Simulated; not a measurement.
# LaNiC2 (Amm2): which magnetic order lies lowest

Which of a few magnetic orders of LaNiC2 (Amm2) is lowest at one geometry?

Computed with an electronic-structure code (DFT PBE, scalar-relativistic, plane waves, PAW, unless a step's input says otherwise).

## 1. The system as given

Symmetry: Amm2, No. 38, orthorhombic system. Conventional cell: a = 4.002 Å, b = 4.568 Å, c = 6.130 Å, α = 90.00°, β = 90.00°, γ = 90.00°. La (site symmetry mm2) has 8 C at 2.80 to 2.84 Å and 6 Ni at 3.11 Å as nearest neighbours. Ni (site symmetry mm2) has 4 C at 1.98 to 2.03 Å as nearest neighbours. C (site symmetry m) has 1 C at 1.36 Å as nearest neighbours.

As a file:

```
La Ni C
1.0
     4.00249    0.00000    0.00000
     0.00000    2.28386    3.06477
     0.00000   -2.28386    3.06477
La Ni C
1 1 2
Direct
  0.00000 0.00035 0.00035
  0.50000 0.61247 0.61247
  0.50000 0.45018 0.15200
  0.50000 0.15200 0.45018
```

An earlier run at PBE left this cell at 14.008 Å³/atom and 0.02 GPa (10×12×12 mesh).

## 2. Ferromagnetic, larger cell

Input file input.yaml:

```yaml
crystal:
  lattice:
    - [-4.0024900501, 2.2838599775, 3.06477138]
    - [-4.0024900501, -2.2838599775, -3.06477138]
    - [4.0024900501, -2.2838599775, 3.06477138]
  atoms:
    - { symbol: La, position: [0.0003503343, 0.0, 0.0003503343] }
    - { symbol: Ni, position: [0.362465445, -0.25, 0.612465445], spin: 0.8 }
    - { symbol: C, position: [0.0510916104, -0.3990933786, 0.1519982318] }
    - { symbol: C, position: [0.0510916104, -0.1009066214, 0.4501849889] }
    - { symbol: La, position: [0.5003503343, 0.5, 0.0003503343] }
    - { symbol: Ni, position: [0.862465445, 0.25, 0.612465445], spin: 0.8 }
    - { symbol: C, position: [0.5510916104, 0.1009066214, 0.1519982318] }
    - { symbol: C, position: [0.5510916104, 0.3990933786, 0.4501849889] }
basis:
  ecutwfc: 420
  ecutrho_ratio: 4
kpoints:
  mp_grid: { grid: [8, 8, 8] }
hamiltonian:
  xc: pbe
scf:
  occupations: { method: gaussian, width: 0.05 }
  lower_state_search: "off"
output:
  forces: true
  stress: true
  eigenvalues: true
  populations: true
magnetization:
  spin_polarized: true
```

Started as:

```
$ dft run input.yaml --threads 4 --pin off --max-ram 10240MiB --backend cpu --events-out ev --progress --plain --runs-dir out
```

The program printed (excerpt; [...] marks lines left out):

```text
Warning: RAYON_NUM_THREADS=4 ignored (pool sized by the plan → 4); use --threads N
La: projections on atomic orbitals take those of the free atom [Kr 4d10] 4f0 5s2 5p6 5d1 6s2, of charge +0.00 (hamiltonian.pseudopotentials.projection_atoms); the dataset's partial waves leave at most 1.9e-5 of an orbital's norm unspanned inside its sphere
[...]
Pseudopotentials: kind: paw
Pseudopotential: La, paw, valence charge 11, recommended cutoff 420 eV (normal), La.paw
Pseudopotential: Ni, paw, valence charge 18, recommended cutoff 420 eV (normal), Ni.paw
Pseudopotential: C, paw, valence charge 4, recommended cutoff 420 eV (normal), C.paw
Functional definition: PBE
[...]
Crystal: 8 atoms, lattice volume = 112.062 Å³
Basis set: ecut = 420 eV, 2221 PW (Γ), exchange–correlation on 80×80×80 points (8 copies of the dense FFT grid, shifted against one another)
Bands: 46, of which v1, the nominal top of the filled ones, is band 37 counted from 1 (36 counted from 0)
Symmetry: 8 space group operations
Space group: Amm2 (ITA 38), of the structure as read, at distance tolerance 4.8e-5 Å
Magnetic group: BNS 38.187 (UNI 285), of the structure as read, at distance tolerance 4.8e-5 Å
k-points: 95 of 512 (time reversal used)
[...]
Starting moments: Σ|m| = 1.6 μB on 2 of 8 sites
[...]
SCF iter   1: F=—  HF=-25186.751058 eV  |F-HF|=—  |Δ(HF+E_count)|=         —  Δρ=8.86e-2 (↑8.86e-2 ↓4.64e-2)  dr2=1.53e1  dr2_m=6.25e-1  M=0.610 μB ∫|m|=0.892 μB  β_m=0.30  ethr=3.10e-3  ⟨swp⟩=5.2  Hψ=31067  notcnv=0
[...]
WARN: the starting moments were not kept: the SCF closed with an absolute magnetisation of 1.3e-5 μB, where they sum to 1.6 μB in size (2 sites). That is at most 0.1 of that sum. Measured as dr2_m measures the in/out step, that magnetisation stands 3.6e-11 eV from none, at or under the [...]
SCF converged after 18 iterations
Magnetization: -0.0000 μB (37.0000 up, 37.0000 down)
Absolute magnetization: 0.0000 μB (∫|ρ↑−ρ↓|, with the PAW one-centre terms)
Spin contamination: 0.0000 ħ² per cell (⟨S²⟩ above its minimum at these occupations)
[...]
Free energy (F): -25185.444682 eV
[...]
E sigma→0 (E₀):  -25185.442192 eV
Entropy (-TS):   -0.004979 eV (-0.622 meV/atom)
Fermi energy:    13.641922 eV
[...]
--- Forces (eV/Å), atoms counted from 1 ---
  atom   1  La    -0.00000000     0.00000000    -0.00604707
  atom   2  Ni     0.00000000    -0.00000000     0.01017515
  atom   3  C     -0.00000000    -0.00385862    -0.00206344
  atom   4  C      0.00000000     0.00385862    -0.00206344
  atom   5  La    -0.00000000     0.00000000    -0.00604707
  atom   6  Ni     0.00000000    -0.00000000     0.01017515
  atom   7  C     -0.00000000    -0.00385862    -0.00206344
  atom   8  C      0.00000000     0.00385862    -0.00206344
[...]
--- Stress (GPa, compression-positive) ---
        0.081752       0.000000      -0.000000
        0.000000      -0.104550       0.000000
        0.000000       0.000000       0.037197
  P = ⅓ Tr σ = 0.0048 GPa (0.048 kbar)
--- Band table (eV; the first three rows and the last of 190) ---
[...]
--- Löwdin populations: 8 sites ---
  site symbol       q [e]    m [muB]
     0     La     10.6361    -0.0000
     1     Ni     17.2616    -0.0000
     2      C      4.4655    -0.0000
     3      C      4.4655    -0.0000
     4     La     10.6361    -0.0000
     5     Ni     17.2616    -0.0000
     6      C      4.4655    -0.0000
     7      C      4.4655    -0.0000
  spilling = 0.004629 (of n_electrons = 74.000000)
```

Wall time 31 s (4 threads of Intel Xeon 6975P-C (Granite Rapids), shared host); peak memory 1 GiB.

Result: volume 14.008 Å³/atom, pressure 0.00 GPa, a metal on this mesh, no moment left.

## 3. Antiferromagnetic, propagation vector (1/2, 0, 1)

Changes to input.yaml since step 2:

```diff
@@ -11,3 +11,3 @@
     - { symbol: La, position: [0.5003503343, 0.5, 0.0003503343] }
-    - { symbol: Ni, position: [0.862465445, 0.25, 0.612465445], spin: 0.8 }
+    - { symbol: Ni, position: [0.862465445, 0.25, 0.612465445], spin: -0.8 }
     - { symbol: C, position: [0.5510916104, 0.1009066214, 0.1519982318] }
```

Started as:

```
$ dft run input.yaml --threads 4 --pin off --max-ram 10240MiB --backend cpu --events-out ev --progress --plain --runs-dir out
```

The program printed (excerpt; [...] marks lines left out):

```text
Warning: RAYON_NUM_THREADS=4 ignored (pool sized by the plan → 4); use --threads N
La: projections on atomic orbitals take those of the free atom [Kr 4d10] 4f0 5s2 5p6 5d1 6s2, of charge +0.00 (hamiltonian.pseudopotentials.projection_atoms); the dataset's partial waves leave at most 1.9e-5 of an orbital's norm unspanned inside its sphere
[...]
[... 5 set-up lines as earlier in the session ...]
[...]
Crystal: 8 atoms, lattice volume = 112.062 Å³
Basis set: ecut = 420 eV, 2221 PW (Γ), exchange–correlation on 80×80×80 points (8 copies of the dense FFT grid, shifted against one another)
Bands: 46, of which v1, the nominal top of the filled ones, is band 37 counted from 1 (36 counted from 0)
Symmetry: 4 space group operations
[...]
WARN: the starting moments were not kept: the SCF closed with an absolute magnetisation of 1.9e-5 μB, where they sum to 1.6 μB in size (2 sites). That is at most 0.1 of that sum. Measured as dr2_m measures the in/out step, that magnetisation stands 9.2e-11 eV from none, at or under the [...]
Fermi energy:    13.641921 eV
[...]
--- Forces (eV/Å), atoms counted from 1 ---
  atom   1  La    -0.00000000     0.00000000    -0.00605026
  atom   2  Ni     0.00000000     0.00000000     0.01017601
  atom   3  C      0.00000000    -0.00385819    -0.00206464
  atom   4  C      0.00000000     0.00385819    -0.00206464
  atom   5  La     0.00000000     0.00000000    -0.00605026
  atom   6  Ni     0.00000000     0.00000000     0.01017601
  atom   7  C      0.00000000    -0.00385819    -0.00206464
  atom   8  C      0.00000000     0.00385819    -0.00206464
[...]
--- Stress (GPa, compression-positive) ---
        0.081773       0.000000       0.000000
        0.000000      -0.104507       0.000000
        0.000000       0.000000       0.037253
  P = ⅓ Tr σ = 0.0048 GPa (0.048 kbar)
--- Band table (eV; the first three rows and the last of 190) ---
[...]
--- Löwdin populations: 8 sites ---
  site symbol       q [e]    m [muB]
     0     La     10.6361     0.0000
     1     Ni     17.2616    -0.0000
     2      C      4.4655    -0.0000
     3      C      4.4655    -0.0000
     4     La     10.6361     0.0000
     5     Ni     17.2616     0.0000
     6      C      4.4655     0.0000
     7      C      4.4655     0.0000
  spilling = 0.004629 (of n_electrons = 74.000000)
```

It took 14 s on 4 threads of Intel Xeon 6975P-C (Granite Rapids), shared host; peak memory 0.9 GiB.

Result: volume 14.008 Å³/atom, pressure 0.00 GPa, no gap, no moment left.

In this order, neighbours among magnetic atoms: 0 of 6 parallel, 2 of 2 parallel (shell by shell, nearest first).

## 4. Ferromagnetic, larger cell

Input file input.yaml:

```yaml
crystal:
  lattice:
    - [4.0024900501, 0.0, 0.0]
    - [0.0, 4.5677199549, 0.0]
    - [0.0, 0.0, 6.12954276]
  atoms:
    - { symbol: La, position: [0.0, 0.0, 0.0003503343] }
    - { symbol: Ni, position: [0.5, 0.0, 0.612465445], spin: 0.8 }
    - { symbol: C, position: [0.5, 0.1490933786, 0.3010916104] }
    - { symbol: C, position: [0.5, -0.1490933786, 0.3010916104] }
    - { symbol: La, position: [0.0, 0.5, 0.5003503343] }
    - { symbol: Ni, position: [0.5, 0.5, 1.112465445], spin: 0.8 }
    - { symbol: C, position: [0.5, 0.6490933786, 0.8010916104] }
    - { symbol: C, position: [0.5, 0.3509066214, 0.8010916104] }
basis:
  ecutwfc: 420
  ecutrho_ratio: 4
kpoints:
  mp_grid: { grid: [8, 8, 6] }
hamiltonian:
  xc: pbe
scf:
  occupations: { method: gaussian, width: 0.05 }
  lower_state_search: "off"
output:
  forces: true
  stress: true
  eigenvalues: true
  populations: true
magnetization:
  spin_polarized: true
```

Started as:

```
$ dft run input.yaml --threads 4 --pin off --max-ram 10240MiB --backend cpu --events-out ev --progress --plain --runs-dir out
```

The program printed (excerpt; [...] marks lines left out):

```text
Warning: RAYON_NUM_THREADS=4 ignored (pool sized by the plan → 4); use --threads N
La: projections on atomic orbitals take those of the free atom [Kr 4d10] 4f0 5s2 5p6 5d1 6s2, of charge +0.00 (hamiltonian.pseudopotentials.projection_atoms); the dataset's partial waves leave at most 1.9e-5 of an orbital's norm unspanned inside its sphere
[...]
[... 5 set-up lines as earlier in the session ...]
[...]
Crystal: 8 atoms, lattice volume = 112.062 Å³
Basis set: ecut = 420 eV, 2227 PW (Γ), exchange–correlation on 54×64×90 points (8 copies of the dense FFT grid, shifted against one another)
Bands: 46, of which v1, the nominal top of the filled ones, is band 37 counted from 1 (36 counted from 0)
[... 1 set-up line as earlier in the session ...]
[...]
WARN: the starting moments were not kept: the SCF closed with an absolute magnetisation of 6.5e-6 μB, where they sum to 1.6 μB in size (2 sites). That is at most 0.1 of that sum. Measured as dr2_m measures the in/out step, that magnetisation stands 1.7e-12 eV from none, at or under the [...]
Fermi energy:    13.637732 eV
[...]
--- Forces (eV/Å), atoms counted from 1 ---
  atom   1  La     0.00000000    -0.00000000    -0.00154586
  atom   2  Ni    -0.00000000     0.00000000    -0.01032503
  atom   3  C     -0.00000000     0.00023513     0.00593541
  atom   4  C      0.00000000    -0.00023513     0.00593541
  atom   5  La    -0.00000000    -0.00000000    -0.00154586
  atom   6  Ni    -0.00000000     0.00000000    -0.01032503
  atom   7  C      0.00000000     0.00023513     0.00593541
  atom   8  C      0.00000000    -0.00023513     0.00593541
[...]
--- Stress (GPa, compression-positive) ---
       -0.110445      -0.000000      -0.000000
       -0.000000       0.085289       0.000000
       -0.000000       0.000000       0.092684
  P = ⅓ Tr σ = 0.0225 GPa (0.225 kbar)
--- Band table (eV; the first three rows and the last of 200) ---
[...]
--- Löwdin populations: 8 sites ---
  site symbol       q [e]    m [muB]
     0     La     10.6359     0.0000
     1     Ni     17.2618     0.0000
     2      C      4.4657     0.0000
     3      C      4.4657     0.0000
     4     La     10.6359     0.0000
     5     Ni     17.2618     0.0000
     6      C      4.4657     0.0000
     7      C      4.4657     0.0000
  spilling = 0.004618 (of n_electrons = 74.000000)
```

Run time: 34 s. Hardware: 4 threads of Intel Xeon 6975P-C (Granite Rapids), shared host; peak memory 1.1 GiB.

Read off: volume 14.008 Å³/atom, pressure 0.02 GPa, metallic, no moment left.

## 5. Antiferromagnetic, propagation vector (0, 0, 1)

Changes to input.yaml since step 4:

```diff
@@ -11,3 +11,3 @@
     - { symbol: La, position: [0.0, 0.5, 0.5003503343] }
-    - { symbol: Ni, position: [0.5, 0.5, 1.112465445], spin: 0.8 }
+    - { symbol: Ni, position: [0.5, 0.5, 1.112465445], spin: -0.8 }
     - { symbol: C, position: [0.5, 0.6490933786, 0.8010916104] }
```

Started as:

```
$ dft run input.yaml --threads 4 --pin off --max-ram 10240MiB --backend cpu --events-out ev --progress --plain --runs-dir out
```

The program printed (excerpt; [...] marks lines left out):

```text
Warning: RAYON_NUM_THREADS=4 ignored (pool sized by the plan → 4); use --threads N
La: projections on atomic orbitals take those of the free atom [Kr 4d10] 4f0 5s2 5p6 5d1 6s2, of charge +0.00 (hamiltonian.pseudopotentials.projection_atoms); the dataset's partial waves leave at most 1.9e-5 of an orbital's norm unspanned inside its sphere
[...]
[... 5 set-up lines as earlier in the session ...]
[...]
Crystal: 8 atoms, lattice volume = 112.062 Å³
Basis set: ecut = 420 eV, 2227 PW (Γ), exchange–correlation on 54×64×90 points (8 copies of the dense FFT grid, shifted against one another)
Bands: 46, of which v1, the nominal top of the filled ones, is band 37 counted from 1 (36 counted from 0)
[... 1 set-up line as earlier in the session ...]
[...]
WARN: the starting moments were not kept: the SCF closed with an absolute magnetisation of 1.7e-5 μB, where they sum to 1.6 μB in size (2 sites). That is at most 0.1 of that sum. Measured as dr2_m measures the in/out step, that magnetisation stands 6.7e-11 eV from none, at or under the [...]
Fermi energy:    13.637731 eV
[...]
--- Forces (eV/Å), atoms counted from 1 ---
  atom   1  La    -0.00000000    -0.00000000    -0.00156925
  atom   2  Ni    -0.00000000     0.00000000    -0.01031700
  atom   3  C      0.00000000     0.00023462     0.00592630
  atom   4  C      0.00000000    -0.00023462     0.00592630
  atom   5  La    -0.00000000    -0.00000000    -0.00153062
  atom   6  Ni    -0.00000000     0.00000000    -0.01032420
  atom   7  C      0.00000000     0.00023826     0.00594503
  atom   8  C      0.00000000    -0.00023826     0.00594503
[...]
--- Stress (GPa, compression-positive) ---
       -0.110474      -0.000000      -0.000000
       -0.000000       0.085281       0.000000
       -0.000000       0.000000       0.092682
  P = ⅓ Tr σ = 0.0225 GPa (0.225 kbar)
--- Band table (eV; the first three rows and the last of 200) ---
[...]
--- Löwdin populations: 8 sites ---
  site symbol       q [e]    m [muB]
     0     La     10.6359     0.0000
     1     Ni     17.2618    -0.0000
     2      C      4.4657     0.0000
     3      C      4.4657     0.0000
     4     La     10.6359     0.0000
     5     Ni     17.2618     0.0000
     6      C      4.4657    -0.0000
     7      C      4.4657    -0.0000
  spilling = 0.004618 (of n_electrons = 74.000000)
```

Run time: 27 s. Hardware: 4 threads of Intel Xeon 6975P-C (Granite Rapids), shared host; peak memory 1 GiB.

Result: volume 14.008 Å³/atom, pressure 0.02 GPa, a metal on this mesh, no moment left.

In this order, neighbours among magnetic atoms: 2 of 6 parallel, 2 of 2 parallel (shell by shell, nearest first).

## 6. Ferromagnetic, larger cell

Input file input.yaml:

```yaml
crystal:
  lattice:
    - [0.0, 2.2838599775, -3.06477138]
    - [0.0, 2.2838599775, 3.06477138]
    - [8.0049801002, 0.0, 0.0]
  atoms:
    - { symbol: La, position: [-0.0003503343, 0.0003503343, 0.0] }
    - { symbol: Ni, position: [-0.612465445, 0.612465445, 0.25], spin: 0.8 }
    - { symbol: C, position: [-0.1519982318, 0.4501849889, 0.25] }
    - { symbol: C, position: [-0.4501849889, 0.1519982318, 0.25] }
    - { symbol: La, position: [-0.0003503343, 0.0003503343, 0.5] }
    - { symbol: Ni, position: [-0.612465445, 0.612465445, 0.75], spin: 0.8 }
    - { symbol: C, position: [-0.1519982318, 0.4501849889, 0.75] }
    - { symbol: C, position: [-0.4501849889, 0.1519982318, 0.75] }
basis:
  ecutwfc: 420
  ecutrho_ratio: 4
kpoints:
  mp_grid: { grid: [8, 8, 4] }
hamiltonian:
  xc: pbe
scf:
  occupations: { method: gaussian, width: 0.05 }
  lower_state_search: "off"
output:
  forces: true
  stress: true
  eigenvalues: true
  populations: true
magnetization:
  spin_polarized: true
```

Started as:

```
$ dft run input.yaml --threads 4 --pin off --max-ram 10240MiB --backend cpu --events-out ev --progress --plain --runs-dir out
```

The program printed (excerpt; [...] marks lines left out):

```text
Warning: RAYON_NUM_THREADS=4 ignored (pool sized by the plan → 4); use --threads N
La: projections on atomic orbitals take those of the free atom [Kr 4d10] 4f0 5s2 5p6 5d1 6s2, of charge +0.00 (hamiltonian.pseudopotentials.projection_atoms); the dataset's partial waves leave at most 1.9e-5 of an orbital's norm unspanned inside its sphere
[...]
[... 5 set-up lines as earlier in the session ...]
[...]
Crystal: 8 atoms, lattice volume = 112.062 Å³
Basis set: ecut = 420 eV, 2223 PW (Γ), exchange–correlation on 54×54×108 points (8 copies of the dense FFT grid, shifted against one another)
Bands: 46, of which v1, the nominal top of the filled ones, is band 37 counted from 1 (36 counted from 0)
[... 1 set-up line as earlier in the session ...]
[...]
WARN: the starting moments were not kept: the SCF closed with an absolute magnetisation of 9.7e-6 μB, where they sum to 1.6 μB in size (2 sites). That is at most 0.1 of that sum. Measured as dr2_m measures the in/out step, that magnetisation stands 8.9e-12 eV from none, at or under the [...]
Fermi energy:    13.629787 eV
[...]
--- Forces (eV/Å), atoms counted from 1 ---
  atom   1  La     0.00000000     0.00000000     0.00745528
  atom   2  Ni     0.00000000     0.00000000    -0.00470411
  atom   3  C     -0.00000000    -0.00609118    -0.00137581
  atom   4  C     -0.00000000     0.00609118    -0.00137581
  atom   5  La     0.00000000     0.00000000     0.00745528
  atom   6  Ni     0.00000000     0.00000000    -0.00470411
  atom   7  C     -0.00000000    -0.00609118    -0.00137581
  atom   8  C     -0.00000000     0.00609118    -0.00137581
[...]
--- Stress (GPa, compression-positive) ---
        0.027939       0.000000       0.000000
        0.000000      -0.090478       0.000000
        0.000000       0.000000      -0.004980
  P = ⅓ Tr σ = -0.0225 GPa (-0.225 kbar)
--- Band table (eV; the first three rows and the last of 126) ---
[...]
--- Löwdin populations: 8 sites ---
  site symbol       q [e]    m [muB]
     0     La     10.6370     0.0000
     1     Ni     17.2613    -0.0000
     2      C      4.4655    -0.0000
     3      C      4.4655    -0.0000
     4     La     10.6370     0.0000
     5     Ni     17.2613    -0.0000
     6      C      4.4655    -0.0000
     7      C      4.4655    -0.0000
  spilling = 0.004615 (of n_electrons = 74.000000)
```

It took 19 s on 4 threads of Intel Xeon 6975P-C (Granite Rapids), shared host; peak memory 0.8 GiB.

Read off: volume 14.008 Å³/atom, pressure -0.02 GPa, metallic, no moment left.

## 7. Antiferromagnetic, propagation vector (1/2, 0, 0)

Changes to input.yaml since step 6:

```diff
@@ -11,3 +11,3 @@
     - { symbol: La, position: [-0.0003503343, 0.0003503343, 0.5] }
-    - { symbol: Ni, position: [-0.612465445, 0.612465445, 0.75], spin: 0.8 }
+    - { symbol: Ni, position: [-0.612465445, 0.612465445, 0.75], spin: -0.8 }
     - { symbol: C, position: [-0.1519982318, 0.4501849889, 0.75] }
```

Started as:

```
$ dft run input.yaml --threads 4 --pin off --max-ram 10240MiB --backend cpu --events-out ev --progress --plain --runs-dir out
```

The program printed (excerpt; [...] marks lines left out):

```text
Warning: RAYON_NUM_THREADS=4 ignored (pool sized by the plan → 4); use --threads N
La: projections on atomic orbitals take those of the free atom [Kr 4d10] 4f0 5s2 5p6 5d1 6s2, of charge +0.00 (hamiltonian.pseudopotentials.projection_atoms); the dataset's partial waves leave at most 1.9e-5 of an orbital's norm unspanned inside its sphere
[...]
[... 5 set-up lines as earlier in the session ...]
[...]
Crystal: 8 atoms, lattice volume = 112.062 Å³
Basis set: ecut = 420 eV, 2223 PW (Γ), exchange–correlation on 54×54×108 points (8 copies of the dense FFT grid, shifted against one another)
Bands: 46, of which v1, the nominal top of the filled ones, is band 37 counted from 1 (36 counted from 0)
[... 1 set-up line as earlier in the session ...]
[...]
WARN: the starting moments were not kept: the SCF closed with an absolute magnetisation of 1.5e-5 μB, where they sum to 1.6 μB in size (2 sites). That is at most 0.1 of that sum. Measured as dr2_m measures the in/out step, that magnetisation stands 5.3e-11 eV from none, at or under the [...]
Fermi energy:    13.629787 eV
[...]
--- Forces (eV/Å), atoms counted from 1 ---
  atom   1  La    -0.00000000     0.00000000     0.00745530
  atom   2  Ni     0.00000000     0.00000000    -0.00470383
  atom   3  C      0.00000000    -0.00609279    -0.00137499
  atom   4  C      0.00000000     0.00609279    -0.00137499
  atom   5  La     0.00000000     0.00000000     0.00745530
  atom   6  Ni     0.00000000     0.00000000    -0.00470383
  atom   7  C      0.00000000    -0.00609279    -0.00137499
  atom   8  C      0.00000000     0.00609279    -0.00137499
[...]
--- Stress (GPa, compression-positive) ---
        0.027925       0.000000       0.000000
        0.000000      -0.090493       0.000000
        0.000000       0.000000      -0.004990
  P = ⅓ Tr σ = -0.0225 GPa (-0.225 kbar)
--- Band table (eV; the first three rows and the last of 126) ---
[...]
--- Löwdin populations: 8 sites ---
  site symbol       q [e]    m [muB]
     0     La     10.6370     0.0000
     1     Ni     17.2613    -0.0000
     2      C      4.4655     0.0000
     3      C      4.4655     0.0000
     4     La     10.6370     0.0000
     5     Ni     17.2613     0.0000
     6      C      4.4655    -0.0000
     7      C      4.4655    -0.0000
  spilling = 0.004615 (of n_electrons = 74.000000)
```

Run time: 9.5 s. Hardware: 4 threads of Intel Xeon 6975P-C (Granite Rapids), shared host; peak memory 0.74 GiB.

In short: volume 14.008 Å³/atom, pressure -0.02 GPa, no gap, no moment left.

In this order, neighbours among magnetic atoms: 4 of 6 parallel, 2 of 2 parallel (shell by shell, nearest first).

(Continued in part 2 of 2.)
